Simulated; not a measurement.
# MnBC3: a trial structure relaxed, part 2 of 2

The task: take a trial cell of MnBC3 to zero force and stress.

DFT PBE, scalar-relativistic, plane waves, PAW. The steps go on from the part before.

**4. Final relaxation**

The end of the coarse run is made exact in the group found at a tolerance of 0.06 Å and reduced to its primitive cell.

The input, input.yaml:

```yaml
crystal:
  lattice:
    - [3.3307780982, 0.0, 0.0]
    - [-1.6653890491, 2.8845384474, 0.0]
    - [0.0, 0.0, 4.126358104]
  atoms:
    - { symbol: Mn, position: [0.0, 0.0, 0.5], spin: 3.01 }
    - { symbol: B, position: [0.3333333333, 0.6666666667, 0.0] }
    - { symbol: C, position: [0.6666666667, 0.3333333333, 0.1879410739] }
    - { symbol: C, position: [0.6666666667, 0.3333333333, 0.8120589261] }
    - { symbol: C, position: [0.0, 0.0, 0.0] }
basis:
  ecutwfc: 420
kpoints:
  mp_grid: { grid: [12, 12, 10] }
hamiltonian:
  xc: pbe
scf:
  occupations: { method: gaussian, width: 0.1 }
output:
  forces: true
  stress: true
  eigenvalues: true
  populations: true
  write_density: true
  write_potential: true
  elf: true
  volumetric_format: npy
magnetization:
  spin_polarized: true
relax:
  adjacent_minimum: "off"
  f_tol: 0.01
  max_steps: 80
  cell: { stress_tol: 0.05 }
```

Launch:

```
> dft run input.yaml --threads 1 --pin off --max-ram 2560MiB --backend cpu --events-out ev --progress --plain --runs-dir out
```

The log of the run:

```text
Warning: RAYON_NUM_THREADS=1 ignored (pool sized by the plan → 1); use --threads N
Engine: dft, x86_64-unknown-linux-gnu
Pseudopotentials: kind: paw
Pseudopotential: Mn, paw, valence charge 15, recommended cutoff 420 eV (normal), Mn.paw
Pseudopotential: B, paw, valence charge 3, recommended cutoff 420 eV (normal), B.paw
Pseudopotential: C, paw, valence charge 4, recommended cutoff 420 eV (normal), C.paw
Functional definition: PBE
  parameter kappa = 0.804
  parameter beta = 0.06672455060314922
  exchange = pbe_x(kappa = kappa, mu = beta*pi^2/3)
  correlation = pbe_c(beta = beta)
Crystal: 5 atoms, lattice volume = 39.645 Å³
Basis set: ecut = 420 eV, 769 PW (Γ), exchange–correlation on 48×48×60 points (8 copies of the dense FFT grid, shifted against one another)
Bands: 22, of which v1, the nominal top of the filled ones, is band 15 counted from 1 (14 counted from 0)
Symmetry: 12 space group operations
Space group: P-6m2 (ITA 187), of the structure as read, at distance tolerance 3.4e-5 Å
Magnetic group: BNS 187.209 (UNI 1439), of the structure as read, at distance tolerance 3.4e-5 Å
k-points: 114 of 1440 (time reversal used)
Non-local potential: Mn, projectors of the file, l = 0: 3, l = 1: 2, l = 2: 3, l = 3: 1
Non-local potential: B, projectors of the file, l = 0: 2, l = 1: 2, l = 2: 1
Non-local potential: C, projectors of the file, l = 0: 2, l = 1: 2, l = 2: 1
PAW form: soft (Blöchl's): semilocal exchange-correlation on the pseudo side does not see the compensation charge
PAW one-centre angular grid: Mn, 590 points (default); XC on 64 Gauss nodes
PAW one-centre angular grid: B, 110 points (default); XC on 64 Gauss nodes
PAW one-centre angular grid: C, 110 points (default); XC on 64 Gauss nodes
Initial density: superposition of atomic densities (chi_scale 0.1, normalization cell, long waves kept (reshape's long-wave potential 0.02 eV rms))
Starting moments: Σ|m| = 3.01 μB on 1 of 5 sites
Initial wavefunctions: pseudopotential atomic-orbital guess
Functional: x = pbe(κ = 0.804, μ = 0.2195149727645171), c = pbe(β = 0.06672455060314922)
SCF iter   1: F=—  HF=-4796.120547 eV  |F-HF|=—  |Δ(HF+E_count)|=         —  Δρ=4.22e-2 (↑3.39e-2 ↓4.22e-2)  dr2=1.77e0  dr2_m=1.30e-1  M=2.802 μB ∫|m|=3.152 μB  β_m=0.30  ethr=3.10e-3  ⟨swp⟩=4.6  Hψ=19094  notcnv=0
Mixer restart at iter 1: flushing history
preconditioner: auto → none  [metal: Δε(μ)=0.015 eV  Ē_g=9.537 eV  σ=0.100 eV  W_gap=0.09  n_scr=8 (ndim 8)  ℏωp=27.7 eV  f_vac=0.000  D(μ)=2.00/eV (n_scr^D=20)  sad-step TF]
SCF iter   2: F=—  HF=-4795.823825 eV  |F-HF|=—  |Δ(HF+E_count)|=   2.97e-1  Δρ=3.07e-2 (↑3.07e-2 ↓2.57e-2)  dr2=8.40e-1  dr2_m=1.06e-1  M=2.822 μB ∫|m|=3.221 μB  β_m=0.53  ethr=3.10e-3  ⟨swp⟩=2.0  Hψ=7996  notcnv=0  defer=333
SCF iter   3: F=—  HF=-4796.347028 eV  |F-HF|=—  |Δ(HF+E_count)|=   5.23e-1  Δρ=1.61e-2 (↑1.61e-2 ↓1.54e-2)  dr2=3.71e-1  dr2_m=8.01e-3  M=2.755 μB ∫|m|=3.215 μB  β_m=0.46  ethr=2.80e-3  ⟨swp⟩=3.0  Hψ=9251  notcnv=0  defer=357
SCF iter   4: F=—  HF=-4796.246074 eV  |F-HF|=—  |Δ(HF+E_count)|=   1.01e-1  Δρ=1.01e-2 (↑1.01e-2 ↓4.45e-3)  dr2=7.33e-2  dr2_m=7.32e-3  M=2.792 μB ∫|m|=3.274 μB  β_m=0.56  ethr=1.24e-3  ⟨swp⟩=2.1  Hψ=8519  notcnv=0  defer=319
SCF iter   5: F=—  HF=-4796.319477 eV  |F-HF|=—  |Δ(HF+E_count)|=         —  Δρ=8.31e-3 (↑8.31e-3 ↓1.79e-3)  dr2=3.83e-2  dr2_m=5.04e-3  M=2.791 μB ∫|m|=3.322 μB  β_m=0.56  ethr=2.44e-4  ⟨swp⟩=2.4  Hψ=7911  notcnv=0  defer=319
Mixer restart at iter 5: flushing history
SCF iter   6: F=—  HF=-4796.350813 eV  |F-HF|=—  |Δ(HF+E_count)|=   3.13e-2  Δρ=9.54e-3 (↑9.54e-3 ↓4.80e-3)  dr2=8.27e-2  dr2_m=2.50e-3  M=2.763 μB ∫|m|=3.279 μB  β_m=0.39  ethr=1.28e-4  ⟨swp⟩=2.0  Hψ=10113  notcnv=0  defer=317
SCF iter   7: F=—  HF=-4796.336699 eV  |F-HF|=—  |Δ(HF+E_count)|=   1.41e-2  Δρ=1.28e-3 (↑8.26e-4 ↓1.28e-3)  dr2=7.85e-4  dr2_m=1.37e-4  M=2.780 μB ∫|m|=3.307 μB  β_m=0.51  ethr=1.28e-4  ⟨swp⟩=2.2  Hψ=8593  notcnv=0  defer=294
SCF iter   8: F=—  HF=-4796.338797 eV  |F-HF|=—  |Δ(HF+E_count)|=   2.10e-3  Δρ=8.53e-4 (↑8.53e-4 ↓3.28e-4)  dr2=3.32e-4  dr2_m=8.20e-5  M=2.782 μB ∫|m|=3.316 μB  β_m=0.51  ethr=2.62e-6  ⟨swp⟩=2.3  Hψ=8177  notcnv=0  defer=294
SCF iter   9: F=—  HF=-4796.339373 eV  |F-HF|=—  |Δ(HF+E_count)|=   5.76e-4  Δρ=2.90e-4 (↑2.90e-4 ↓1.18e-4)  dr2=4.28e-5  dr2_m=8.93e-6  M=2.782 μB ∫|m|=3.317 μB  β_m=0.72  ethr=1.11e-6  ⟨swp⟩=2.1  Hψ=6544  notcnv=0  defer=295
SCF iter  10: F=—  HF=-4796.339443 eV  |F-HF|=—  |Δ(HF+E_count)|=   7.03e-5  Δρ=6.83e-5 (↑6.83e-5 ↓4.17e-5)  dr2=1.78e-6  dr2_m=7.43e-7  M=2.782 μB ∫|m|=3.318 μB  β_m=0.63  ethr=1.43e-7  ⟨swp⟩=2.0  Hψ=7106  notcnv=0  defer=295
SCF iter  11: F=—  HF=-4796.339446 eV  |F-HF|=—  |Δ(HF+E_count)|=   2.84e-6  Δρ=1.53e-5 (↑1.53e-5 ↓1.47e-5)  dr2=2.27e-7  dr2_m=2.75e-8  M=2.782 μB ∫|m|=3.318 μB  β_m=0.70  ethr=5.95e-9  ⟨swp⟩=2.0  Hψ=8206  notcnv=0  defer=295
SCF iter  12: F=—  HF=-4796.339446 eV  |F-HF|=—  |Δ(HF+E_count)|=   1.32e-8  Δρ=5.16e-6 (↑4.19e-6 ↓5.16e-6)  dr2=2.33e-8  dr2_m=2.86e-9  M=2.782 μB ∫|m|=3.318 μB  β_m=0.81  ethr=7.56e-10  ⟨swp⟩=2.0  Hψ=6617  notcnv=0  defer=295
SCF iter  13: F=-4796.339446 eV  HF=-4796.339446 eV  |F-HF|=1.50e-8  |Δ(HF+E_count)|=   1.20e-8  Δρ=2.69e-6 (↑2.69e-6 ↓2.49e-6)  dr2=1.69e-8  dr2_m=2.19e-10  M=2.782 μB ∫|m|=3.318 μB  ethr=7.77e-11  ⟨swp⟩=9.3  Hψ=30446  notcnv=0
SCF 1 converged in 13 iterations: F = -4796.339446 eV  dr2 = 1.69e-8
relax step   1: F+E_penalty+E_count = -4796.33944613 eV  Δ(F+E_penalty+E_count) = +0.000e0 eV  max|allowed force component| = 4.819e-2 eV/Å  Δτ_max = 0.0000 Å  P = -0.560 GPa  Ω = 39.645 Å³  (13 SCF iters, dr2 threshold 1.00e-7 eV, accepted)
[... 15 lines left out ...]
relax step   2: F+E_penalty+E_count = -4796.34262030 eV  Δ(F+E_penalty+E_count) = -3.174e-3 eV  max|allowed force component| = 1.766e-2 eV/Å  Δτ_max = 0.0030 Å  P = -0.260 GPa  Ω = 39.575 Å³  energy of the carried Pulay correction = +1.638e-4 eV  (8 SCF iters, dr2 threshold 5.00e-7 eV, accepted)
[... 12 lines left out ...]
relax step   3: F+E_penalty+E_count = -4796.34387835 eV  Δ(F+E_penalty+E_count) = -1.258e-3 eV  max|allowed force component| = 9.988e-3 eV/Å  Δτ_max = 0.0030 Å  P = +0.016 GPa  Ω = 39.518 Å³  energy of the carried Pulay correction = +2.976e-4 eV  (8 SCF iters, dr2 threshold 5.00e-7 eV, accepted)
[... 14 lines left out ...]
relax step   4: F+E_penalty+E_count = -4796.34338381 eV  Δ(F+E_penalty+E_count) = +4.945e-4 eV  max|allowed force component| = 1.071e-2 eV/Å  Δτ_max = 0.0000 Å  P = -0.003 GPa  Ω = 39.518 Å³  stress off target by 3.79e-2 GPa  SCF on the basis re-selected at this cell (its energy is not comparable with the rows above)  (10 SCF iters)
[... 10 lines left out ...]
relax step   5: F+E_penalty+E_count = -4796.34338739 eV  Δ(F+E_penalty+E_count) = -3.581e-6 eV  max|allowed force component| = 3.337e-3 eV/Å  Δτ_max = 0.0003 Å  P = +0.015 GPa  Ω = 39.518 Å³  (7 SCF iters, dr2 threshold 7.16e-9 eV, accepted)
[... 10 lines left out ...]
relax step   6: F+E_penalty+E_count = -4796.34337343 eV  Δ(F+E_penalty+E_count) = +1.397e-5 eV  max|allowed force component| = 4.578e-5 eV/Å  Δτ_max = 0.0002 Å  P = -0.002 GPa  Ω = 39.523 Å³  energy of the carried Pulay correction = -1.678e-5 eV  (6 SCF iters, dr2 threshold 1.28e-8 eV, accepted)
[... 10 lines left out ...]
relax step   7: F+E_penalty+E_count = -4796.34338433 eV  Δ(F+E_penalty+E_count) = -1.090e-5 eV  max|allowed force component| = 2.651e-5 eV/Å  Δτ_max = 0.0000 Å  P = -0.001 GPa  Ω = 39.523 Å³  stress off target by 1.63e-3 GPa  SCF on the basis re-selected at this cell (its energy is not comparable with the rows above)  (7 SCF iters)
basis re-selected at this cell: Δ(F+E_penalty+E_count) = -1.090e-5 eV, ΔP = +0.001 GPa vs the last step (what re-selecting the basis moved, of the pressure what is left beyond the Pulay correction that the steps carried, after the strain that the cell walked since its last selection, with what the two solves' SCF thresholds leave and, on support functions, any second-order correction that the steps lacked; it is no measure of the basis error at this ecutwfc). This SCF's stress stands 1.63e-3 GPa from its target on what of the cell is left free (relax.cell.stress_tol is 5.00e-2 GPa) and its largest allowed force component is 2.65e-5 eV/Å (relax.f_tol is 1.00e-2 eV/Å): within both
SCF converged after 7 iterations
Magnetization: 2.7549 μB (16.3775 up, 13.6225 down)
Absolute magnetization: 3.2688 μB (∫|ρ↑−ρ↓|, with the PAW one-centre terms)
Spin contamination: 0.2517 ħ² per cell (⟨S²⟩ above its minimum at these occupations)
Per-site moments (μB) at R_I (Å): [(2.637558081987033, 0.8437196737082997), (0.013698501211495007, 0.7954646661759388), (-0.039095126768704615, 0.6387777215601886), (-0.03909512676870466, 0.6387777215601886), (-0.060671076705837906, 0.7954646661759388)]
Free energy (F): -4796.343384 eV
Harris-Foulkes:  -4796.343384 eV  (|F-HF|=1.09e-11)
Internal energy: -4796.334911 eV  (E = F + TS)
E sigma→0 (E₀):  -4796.339148 eV
Entropy (-TS):   -0.008473 eV (-1.695 meV/atom)
Fermi energy:    13.804041 eV
--- Per-component energies (eV) ---
  E_band       = -179.111928
  E_kinetic    = 604.026059
  E_local      = -2343.238999  (includes V_loc(G=0)·N_el)
  E_nonlocal   = 340.275374
  E_hartree    = 949.487206
  E_xc         = -287.230823
  E_vxc        = -358.907090  (∫ρ·V_xc dr)
  E_paw        = -1674.913829  (= ΣΔE_a)
  E_vpaw       = -320.241849  (= ΣTr[D̂ρ^β])
  E_aug_tail   = 0.000000  (compensation charges beyond the density's cutoff)
  E_ewald      = -2384.739899
  E_smearing   = -0.008473  (= −TS)
  E_closure    = -0.000000  (closes the sum)
  Σ components = -4796.343384   (vs F -4796.343384, Δ=0.00e0)
--- Forces (eV/Å), atoms counted from 1 ---
  atom   1  Mn     0.00000000    -0.00000000    -0.00000000
  atom   2  B      0.00000000     0.00000000     0.00000000
  atom   3  C      0.00000000     0.00000000    -0.00002651
  atom   4  C      0.00000000     0.00000000     0.00002651
  atom   5  C     -0.00000000    -0.00000000    -0.00000000
  max |Σ_I F_I| component: 7.40e-17 eV/Å
--- Stress (GPa, compression-positive) ---
       -0.001369       0.000000      -0.000000
        0.000000      -0.001369       0.000000
       -0.000000       0.000000      -0.001625
  P = ⅓ Tr σ = -0.0015 GPa (-0.015 kbar)
--- Band table (eV; the first three rows and the last of 228) ---
  k-point 0 ↑: bands = ["-67.3511", "-36.1134", "-36.1134", "-36.0883", "-5.5153", "3.9706", "5.8887", "6.7310", "7.6869", "7.6869", "9.4878", "9.4878", "10.9302", "10.9302", "12.1737", "12.1737", "12.5713", "14.5647", "15.5298", "15.9964", "15.9964", "18.0614"]
  k-point 1 ↑: bands = ["-67.3511", "-36.1133", "-36.1133", "-36.0884", "-5.4819", "3.5088", "6.2668", "6.9268", "7.6926", "7.6926", "9.3994", "9.3994", "11.1208", "11.1208", "12.0594", "12.0594", "12.4009", "14.3952", "15.8401", "16.0092", "16.0092", "17.9994"]
  k-point 2 ↑: bands = ["-67.3511", "-36.1133", "-36.1133", "-36.0886", "-5.3910", "2.7206", "6.6503", "7.6212", "7.6940", "7.6940", "9.2887", "9.2887", "11.3895", "11.3895", "11.9129", "11.9129", "11.9932", "14.3102", "16.0136", "16.0136", "16.1614", "17.9969"]
  k-point 113 ↓: bands = ["-64.1189", "-33.1990", "-32.8395", "-32.8373", "-2.4356", "-0.0609", "2.0160", "4.3083", "7.0239", "8.5379", "10.7681", "12.8615", "13.4700", "13.5404", "14.3540", "14.3714", "15.1695", "16.5589", "16.6619", "19.0724", "20.0004", "20.3220"]
--- Relaxed structure (5 steps of the walk, 5 accepted, 2 SCFs on fresh bases) ---
  F+E_penalty+E_count = -4796.34338433 eV   max|allowed force component| = 2.651e-5 eV/Å   (the final SCF, on the basis selected at the relaxed cell)
  cell:  # Å, volume = 39.5230 Å³
    - [3.3400853756182842, 0.0, 0.0]
    - [-1.6700426878091421, 2.892598786094323, 0.0]
    - [0.0, 0.0, 4.090762054343272]
  atoms:
    - { symbol: Mn, position: [1.5543122343879768e-17, -8.881784196952786e-17, 0.5000000000000001] }
    - { symbol: B, position: [0.33333333333333337, 0.6666666666666666, -1.3137519153203196e-21] }
    - { symbol: C, position: [0.6666666666666666, 0.3333333333333333, 0.18927427600231422] }
    - { symbol: C, position: [0.6666666666666666, 0.3333333333333333, 0.8107257239976859] }
    - { symbol: C, position: [1.5543122343879768e-17, -8.881784196952786e-17, -1.3137519153203196e-21] }
--- Löwdin populations: 5 sites ---
  site symbol       q [e]    m [muB]
     0     Mn     14.0290     2.9668
     1      B      2.9593     0.0101
     2      C      4.3129    -0.0740
     3      C      4.3129    -0.0740
     4      C      4.2164    -0.0802
  spilling = 0.005649 (of n_electrons = 30.000000)
```

Wall time 4 min (1 thread of Intel Xeon at 2.70GHz, shared host); peak memory 0.54 GiB.

Relaxation path:

| step | energy from step 1 (eV/cell) | largest force component (eV/Å) | pressure (GPa) | volume (Å³) |
| --- | --- | --- | --- | --- |
| 1 | 0.0000 | 0.0482 | -0.56 | 39.65 |
| 2 | -0.0032 | 0.0177 | -0.26 | 39.58 |
| 3 | -0.0044 | 0.0100 | 0.02 | 39.52 |
| 4 | -0.0039 | 0.0107 | 0.00 | 39.52 |
| 5 | -0.0039 | 0.0033 | 0.02 | 39.52 |
| 6 | -0.0039 | 0.0000 | 0.00 | 39.52 |
| 7 | -0.0039 | 0.0000 | 0.00 | 39.52 |

Step 1 is the start. Steps 4, 7 each repeat the geometry before them on a plane-wave basis chosen anew, so the energy can jump there without any move.

|  | before | after | change |
| --- | --- | --- | --- |
| a (Å) | 3.331 | 3.340 | +0.3 % |
| b (Å) | 3.331 | 3.340 | +0.3 % |
| c (Å) | 4.126 | 4.091 | -0.9 % |
| volume (Å³/atom) | 7.93 | 7.90 | -0.3 % |
| shortest distance (Å) | 1.551 | 1.549 | -0.2 % |
| space group (0.01 Å) | P-6m2 | P-6m2 | same |

Forces and stress were held to the start's 12 operations: a distortion of lower symmetry was not tested.

By site:

```tsv
atom	moment in the atom's sphere (μB)	Löwdin electrons
Mn1	2.64	14.03
B2	0.01	2.96
C3	-0.04	4.31
C4	-0.04	4.31
C5	-0.06	4.22
```

The Löwdin counts miss 0.17 of the 30 electrons, which the atomic orbitals do not span, so they are no charges.

Density in a lattice plane of the grid's cell (edges 3.34 and 4.09 Å, at 1.000 of the third edge), which holds Mn and C.

Ten even steps from ' ' (0.14 e/Å³) to '@' (26.98 e/Å³):
```
                                        
                                        
                                        
                                        
                                        
                                        
....                                  ..
==--::..                          ..::--
%%**==::                          ::==**
@@%%++::                          ::++%%
%%**==::                          ::==**
==--::..                          ..::--
....                                  ..
                                        
                                        
                                        
                                        
                                        
                                        
                                        
```
Columns run along the first of these edges and rows up along the second, over one cell in 20 and 20 even steps from the bottom left corner. Atoms in the plane (fractional): Mn at (0.00, 0.50), C at (0.00, 1.00).

ELF in the same plane.

Ten even steps from '0' (0.02) to '9' (0.90):
```
23577543333333457753
77887533344433357887
99875433445443345789
77654333455543334567
33322234566654322233
22211123456543211122
54321112344432111234
87643111223221113467
99864211111111124689
99864211111111124689
99864211111111124689
87643111223221113467
54321112344432111234
22211123456543211122
33322234566654322233
77654333455543334567
99875433445443345789
77887533344433357887
23577543333333457753
01467643333333467641
```
Columns run along the first of these edges and rows up along the second, over one cell in 20 and 20 even steps from the bottom left corner. Atoms in the plane (fractional): Mn at (0.00, 0.50), C at (0.00, 1.00).

Both are smooth fields of the valence electrons: close to the nuclei they are not physical.

Spin density (up less down) in a lattice plane of the grid's cell (edges 3.34 and 4.09 Å, at 1.000 of the third edge), which holds Mn and C.

Ten even steps from '0' (-0.08 e/Å³) to '9' (5.81 e/Å³):
```
00000000000000000000
00000000000000000000
00000000000000000000
00000000000000000000
00000000000000000000
00000000000000000000
11000000000000000001
33210000000000000123
76421000000000001246
98521000000000001258
76421000000000001246
33210000000000000123
11000000000000000001
00000000000000000000
00000000000000000000
00000000000000000000
00000000000000000000
00000000000000000000
00000000000000000000
00000000000000000000
```
Columns run along the first of these edges and rows up along the second, over one cell in 20 and 20 even steps from the bottom left corner. Atoms in the plane (fractional): Mn at (0.00, 0.50), C at (0.00, 1.00).

Maxima of ELF outside the ion cores: 0.90 on the C–C line, 0.8 Å from C; 0.85 beside C, off the lines to its neighbours, 0.7 Å from C; 0.83 in the shell around C, 0.6 Å from C.

**5. Results**

The summary covers parts 1 to 2. Changes of volume or cell count from the first structure of part 1.

| quantity | value |
| --- | --- |
| symmetry at the end (tolerance 0.05 Å) | space group P-6m2 (No. 187) |
| conventional cell | a = 3.340 Å, b = 3.340 Å, c = 4.091 Å, α = 90.00°, β = 90.00°, γ = 120.00° |
| volume | 7.90 Å³/atom |
| energy over the elements | +2.25 eV/atom |
| gap on the mesh | none (metal) |
| total moment | 2.75 μB/cell |

**Reading.** The space group P-6m2 (No. 187) is kept, and the volume per atom shrinks by 26.3 % from the first guess. The formation energy is positive, so the separate elements lie lower. No finished test with a distortion of lower symmetry is shown, so the end may be a saddle point. Other magnetic orders were not searched.
